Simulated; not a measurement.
# TiHO+ (singlet): one geometry, many settings

What do other methods and options give for TiHO+ (singlet) at this geometry, and how long do they take?

Method: the settings change from run to run; program: unnamed code, Gaussian basis.

23 further runs of the same task are left out: 7 for a known fault of the program, 6 that didn't finish, 10 set aside as unsound or not needed.

**1. What is computed**

The geometry is a PBE0/def2-TZVP stationary point (not a proven minimum) of the parent state, kept for this charge and spin.

3 atoms, charge 1, spin multiplicity 1.

Atoms are counted from 1 here; the program's logs count them from 0.

Bond lengths: Ti1–O2 1.725 Å, O2–H3 0.963 Å. Angles: Ti1–O2–H3 180.0°.

**2. CCSD on RHF/def2-SVP**

The input, in.yaml:

```yaml
crystal:
  periodic: [false, false, false]
  atoms:
    - {symbol: Ti, position_ang: [0.000000, 0.000000, 1.470824]}
    - {symbol: O, position_ang: [0.000000, 0.000000, -0.253684]}
    - {symbol: H, position_ang: [0.000000, 0.000000, -1.217140]}
basis:
  gaussian: {orbitals: def2-SVP}
total_charge: 1
magnetization: {spin_polarized: false}
correlation: {method: ccsd, electrons: all}
output: {forces: true}
```

Started as:

```sh
$ dft run in.yaml --threads 1 --pin off --events-out ev --progress --plain --max-ram 2393MiB
```

Output (excerpt; [...] marks lines left out):

```text
Functional definition: HF
  name "HF"
  cite "Fock, Z. Phys. 61, 126 (1930) doi:10.1007/BF01340294"
  parent pbe
[...]
531 factors; integrals over basis functions are off by at most 1.4e-3 eV
[...]
mean field -25128.38625369 eV, -923.4511621912 hartree, gradient 1.6e-6 eV, S^2 0.000000; 10 other end points of the search recorded, 0 dependent functions left out; unrestricted orbitals would lower it
determinant -25128.38625369 eV, -923.4511621912 hartree, with singles and doubles -25139.56882102 eV, -923.8621139608 hartree
determinant -25126.80182931 eV, -923.3929356693 hartree, with singles and doubles -25138.88261675 eV, -923.8368964188 hartree
determinant -25126.68869635 eV, -923.3887781097 hartree, with singles and doubles -25137.95787980 eV, -923.8029129629 hartree
reference -25128.38625369 eV, -923.4511621912 hartree; 15, 15 occupied and 35, 35 virtual orbitals, 531 factors
second order -10.53747880 eV of doubles, -0.00000000 eV of singles
cycle   1  -11.19406278 eV  change   -1.1e-2 eV  update   6.0e-3
[...]
cycle  19  -11.20922365 eV  change    2.0e-6 eV  update   7.2e-7
[...]
Total energy: -25139.59547734 eV, -923.8630935623 hartree
Atom 0 at     0.000000     0.000000     1.470824 Å, force    -0.000000    -0.000000     0.874125 eV/Å
Atom 1 at     0.000000     0.000000    -0.253684 Å, force    -0.000000     0.000000    -0.924892 eV/Å
Atom 2 at     0.000000     0.000000    -1.217140 Å, force     0.000000    -0.000000     0.050767 eV/Å
Dipole moment:    -0.000000    -0.000000     0.906571 e Å
```

It took 10 s on 1 thread of Arm Neoverse V2, shared host.

From the report: correlation -11.2092 eV; T1 0.015; largest double amplitude 0.08.

**3. CCSD on RHF/def2-SVP**

Changes to in.yaml since step 2:

```diff
@@ -10,3 +10,3 @@
 magnetization: {spin_polarized: false}
-correlation: {method: ccsd, electrons: all}
+correlation: {method: ccsd, electrons: outside_noble_gas}
 output: {forces: true}
```

The command is unchanged.

Output (excerpt; [...] marks lines left out):

```text
Functional definition: HF
  name "HF"
  cite "Fock, Z. Phys. 61, 126 (1930) doi:10.1007/BF01340294"
  parent pbe
[...]
531 factors; integrals over basis functions are off by at most 1.4e-3 eV
[...]
mean field -25128.38625369 eV, -923.4511621912 hartree, gradient 1.6e-6 eV, S^2 0.000000; 10 other end points of the search recorded, 0 dependent functions left out; unrestricted orbitals would lower it
determinant -25128.38625369 eV, -923.4511621912 hartree, with singles and doubles -25135.12955699 eV, -923.6989740165 hartree
determinant -25126.80182931 eV, -923.3929356693 hartree, with singles and doubles -25134.17103235 eV, -923.6637488860 hartree
determinant -25126.68869635 eV, -923.3887781097 hartree, with singles and doubles -25133.53315481 eV, -923.6403073187 hartree
10 core orbitals not correlated: weight in the atoms' cores, before any rotation towards them, 0.986 or more for the frozen orbitals, at most 0.011 for the correlated occupied ones
reference -25128.38625369 eV, -923.4511621912 hartree; 5, 5 occupied and 35, 35 virtual orbitals, 531 factors
second order -6.37616977 eV of doubles, -0.00000000 eV of singles
cycle   1  -6.75029954 eV  change   -1.3e-1 eV  update   2.5e-2
[...]
cycle  43  -6.82654067 eV  change   -1.4e-6 eV  update   7.5e-7
WARN: the results are in doubt because among natural orbitals full CI differs from the method by -0.109 eV
[...]
Total energy: -25135.21279436 eV, -923.7020329337 hartree
Atom 0 at     0.000000     0.000000     1.470824 Å, force     0.000000     0.000000     1.455829 eV/Å
Atom 1 at     0.000000     0.000000    -0.253684 Å, force     0.000000    -0.000000    -1.489739 eV/Å
Atom 2 at     0.000000     0.000000    -1.217140 Å, force    -0.000000    -0.000000     0.033909 eV/Å
Dipole moment:    -0.000000     0.000000     0.916331 e Å
In doubt: among natural orbitals full CI differs from the method by -0.109 eV
```

Run time: 4.1 s. Hardware: 1 thread of Arm Neoverse V2, shared host.

From the report: correlation -6.8265 eV; T1 0.025; largest double amplitude 0.14. The program marks this result as in doubt; its last lines say why.

**4. MP2 on RHF/def2-SVP**

Changes to in.yaml since step 3:

```diff
@@ -10,3 +10,2 @@
 magnetization: {spin_polarized: false}
-correlation: {method: ccsd, electrons: outside_noble_gas}
-output: {forces: true}
+correlation: {method: mp2, electrons: outside_noble_gas}
```

The command is unchanged.

Output (excerpt; [...] marks lines left out):

```text
Functional definition: HF
  name "HF"
  cite "Fock, Z. Phys. 61, 126 (1930) doi:10.1007/BF01340294"
  parent pbe
[...]
531 factors; integrals over basis functions are off by at most 1.4e-3 eV
[...]
mean field -25128.38625369 eV, -923.4511621912 hartree, gradient 1.6e-6 eV, S^2 0.000000; 10 other end points of the search recorded, 0 dependent functions left out; unrestricted orbitals would lower it
10 core orbitals not correlated: weight in the atoms' cores, before any rotation towards them, 0.986 or more for the frozen orbitals, at most 0.011 for the correlated occupied ones
reference -25128.38625369 eV, -923.4511621912 hartree; 5, 5 occupied and 35, 35 virtual orbitals, 531 factors
second order -6.37616977 eV of doubles, -0.00000000 eV of singles
Total energy: -25134.76242346 eV, -923.6854821085 hartree
```

Wall time 1.3 s (1 thread of Arm Neoverse V2, shared host).

**5. BCCD on UHF/STO-3G**

Changes to in.yaml since step 4:

```diff
@@ -7,5 +7,5 @@
 basis:
-  gaussian: {orbitals: def2-SVP}
+  gaussian: {orbitals: STO-3G}
 total_charge: 1
-magnetization: {spin_polarized: false}
-correlation: {method: mp2, electrons: outside_noble_gas}
+magnetization: {spin_polarized: true, initial_magnetization: 0}
+correlation: {method: bccd, electrons: all}
```

Launched as before.

Output (excerpt; [...] marks lines left out):

```text
Functional definition: HF
  name "HF"
  cite "Fock, Z. Phys. 61, 126 (1930) doi:10.1007/BF01340294"
  parent pbe
[...]
323 factors; integrals over basis functions are off by at most 1.5e-4 eV
[...]
mean field -24872.16330514 eV, -914.0351425062 hartree, gradient 2.1e-6 eV, S^2 0.279297; 14 other end points of the search recorded, 0 dependent functions left out
determinant -24872.16330514 eV, -914.0351425062 hartree, with singles and doubles -24877.10938259 eV, -914.2169075000 hartree
determinant -24870.97813056 eV, -913.9915881437 hartree, with singles and doubles -24874.97178170 eV, -914.1383521161 hartree
determinant -24869.97270034 eV, -913.9546392644 hartree, with singles and doubles -24874.18278846 eV, -914.1093571492 hartree
reference -24872.16330514 eV, -914.0351425062 hartree; 15, 15 occupied and 9, 9 virtual orbitals, 323 factors
second order -4.28274251 eV of doubles, -0.00000000 eV of singles
cycle   1  -4.92598683 eV  change    2.0e-2 eV  update   4.3e-2
[...]
cycle  12  -4.89238459 eV  change    2.6e-6 eV  update   1.9e-5
WARN: the results are in doubt because among natural orbitals full CI differs from the method by -0.231 eV
Total energy: -24877.05568974 eV, -914.2149343238 hartree
In doubt: among natural orbitals full CI differs from the method by -0.231 eV
```

Run time: 2.8 s. Hardware: 1 thread of Arm Neoverse V2, shared host.

From the report: ⟨S²⟩ of the determinant 0.279 (pure singlet: 0.00); correlation -4.8924 eV; largest double amplitude 0.11. The program marks this result as in doubt; its last lines say why.

**6. CCSD(T)/6-31G***

The input, in.yaml:

```yaml
crystal:
  periodic: [false, false, false]
  atoms:
    - {symbol: Ti, position_ang: [0.000000, 0.000000, 1.470824]}
    - {symbol: O, position_ang: [0.000000, 0.000000, -0.253684]}
    - {symbol: H, position_ang: [0.000000, 0.000000, -1.217140]}
basis:
  gaussian: {orbitals: "6-31G*"}
total_charge: 1
magnetization: {spin_polarized: false}
hamiltonian: {xc: {name: B3LYP}}
correlation: {method: ccsd_t, electrons: all}
```

Launched as before.

Output (excerpt; [...] marks lines left out):

```text
Functional definition: B3LYP
  name "B3LYP"
  cite "Stephens, Devlin, Chabalowski & Frisch, J. Phys. Chem. 98, 11623 (1994) doi:10.1021/j100096a001"
  cite "Becke, Phys. Rev. A 38, 3098 (1988) doi:10.1103/PhysRevA.38.3098"
  cite "Lee, Yang & Parr, Phys. Rev. B 37, 785 (1988) doi:10.1103/PhysRevB.37.785"
  cite "Vosko, Wilk & Nusair, Can. J. Phys. 58, 1200 (1980) doi:10.1139/p80-159"
[...]
530 factors; integrals over basis functions are off by at most 8.2e-4 eV
[...]
mean field -25168.16410449 eV, -924.9129712458 hartree, gradient 1.3e-6 eV, S^2 0.000000; 9 other end points of the search recorded, 0 dependent functions left out; unrestricted orbitals would lower it
[...]
unrestricted determinant -25131.76284557 eV, -923.5752496539 hartree, S^2 0.9439
reference -25129.91067119 eV, -923.5071835009 hartree; 15, 15 occupied and 38, 38 virtual orbitals, 530 factors
second order -12.43275372 eV of doubles, -0.70493723 eV of singles
cycle   1  -12.00701566 eV  change     1.1e0 eV  update   1.8e-1
[...]
cycle  32  -12.86676916 eV  change    3.0e-5 eV  update   2.0e-5
perturbative correction -0.54298323 eV, -0.0199542658 hartree
Total energy: -25143.32042358 eV, -923.9999828118 hartree
```

It took 13 s on 1 thread of Arm Neoverse V2, shared host.

From the report: correlation -13.4098 eV; T1 0.030; largest double amplitude 0.09. The orbitals are Kohn-Sham ones, so correlation energy and T1 don't compare with those on Hartree-Fock orbitals.

**7. CASSCF(6,6)/def2-SVP**

The input, in.yaml:

```yaml
crystal:
  periodic: [false, false, false]
  atoms:
    - {symbol: Ti, position_ang: [0.000000, 0.000000, 1.470824]}
    - {symbol: O, position_ang: [0.000000, 0.000000, -0.253684]}
    - {symbol: H, position_ang: [0.000000, 0.000000, -1.217140]}
basis:
  gaussian: {orbitals: def2-SVP}
total_charge: 1
correlation: {active_space: {window: {electrons: 6, orbitals: 6}}}
```

Launched as before.

Output (excerpt; [...] marks lines left out):

```text
Functional definition: HF
  name "HF"
  cite "Fock, Z. Phys. 61, 126 (1930) doi:10.1007/BF01340294"
  parent pbe
[...]
531 factors; integrals over basis functions are off by at most 1.4e-3 eV
[...]
mean field -25128.38625369 eV, -923.4511621912 hartree, gradient 1.6e-6 eV, S^2 0.000000; 10 other end points of the search recorded, 0 dependent functions left out
reference -25128.38625369 eV, -923.4511621912 hartree; 15, 15 occupied and 35, 35 virtual orbitals, 531 factors
state -25130.86052281 eV, -923.5420899041 hartree
[...]
Total energy: -25130.86052281 eV, -923.5420899041 hartree
```

Run time: 7.5 s. Hardware: 1 thread of Arm Neoverse V2, shared host.

From the report: 400 determinants; active occupations 1.98, 1.98, 1.98, 0.02, 0.02, 0.02.

**8. CISD/def2-SVP**

Changes to in.yaml since step 7:

```diff
@@ -7,4 +7,4 @@
 basis:
-  gaussian: {orbitals: def2-SVP}
+  gaussian: {orbitals: def2-SVP, point_charges: [{charge: 0.50, position_ang: [4.910, 0.799, -0.581]}]}
 total_charge: 1
-correlation: {active_space: {window: {electrons: 6, orbitals: 6}}}
+correlation: {active_space: {ras: {orbitals: [9, 0, 35], electrons: 18, max_holes: 2, max_particles: 2}, fixed_orbitals: true}}
```

The command is unchanged.

Output (excerpt; [...] marks lines left out):

```text
Functional definition: HF
  name "HF"
  cite "Fock, Z. Phys. 61, 126 (1930) doi:10.1007/BF01340294"
  parent pbe
[...]
531 factors; integrals over basis functions are off by at most 1.4e-3 eV
[...]
mean field -25127.13362010 eV, -923.4051287558 hartree, gradient 8.7e-10 eV, S^2 0.000000; 10 other end points of the search recorded, 0 dependent functions left out
reference -25127.13362010 eV, -923.4051287558 hartree; 15, 15 occupied and 35, 35 virtual orbitals, 531 factors
state -25137.13565913 eV, -923.7726969105 hartree
Total energy: -25137.13565913 eV, -923.7726969105 hartree
```

Wall time 7.5 s (1 thread of Arm Neoverse V2, shared host).

From the report: 142,696 determinants.

**9. The runs in one table**

 † marks a result that the program doubts.

```csv
level,correlated,functions,energy (eV),time
CCSD on RHF/def2-SVP,all,50,-25139.5955,10 s
CCSD on RHF/def2-SVP †,outside noble gas,50,-25135.2128,4.1 s
MP2 on RHF/def2-SVP,outside noble gas,50,-25134.7624,1.3 s
BCCD on UHF/STO-3G †,all,24,-24877.0557,2.8 s
CCSD(T)/6-31G* (on B3LYP orbitals),all,53,-25143.3204,13 s
"CASSCF(6,6)/def2-SVP",,50,-25130.8605,7.5 s
CISD/def2-SVP (beside a point charge),valence,50,-25137.1357,7.5 s
```

**10. Outcome**

```
quantity                                     value
    runs                                         7
quickest                MP2 on RHF/def2-SVP, 1.3 s
 slowest  CCSD(T)/6-31G* (on B3LYP orbitals), 13 s
```

In words: Total energies in different bases, with other cores or another treatment of relativity can't be set against each other. CCSD(T)/6-31G* (on B3LYP orbitals) took 10 times as long as MP2 on RHF/def2-SVP; the jobs differ in more than the method.
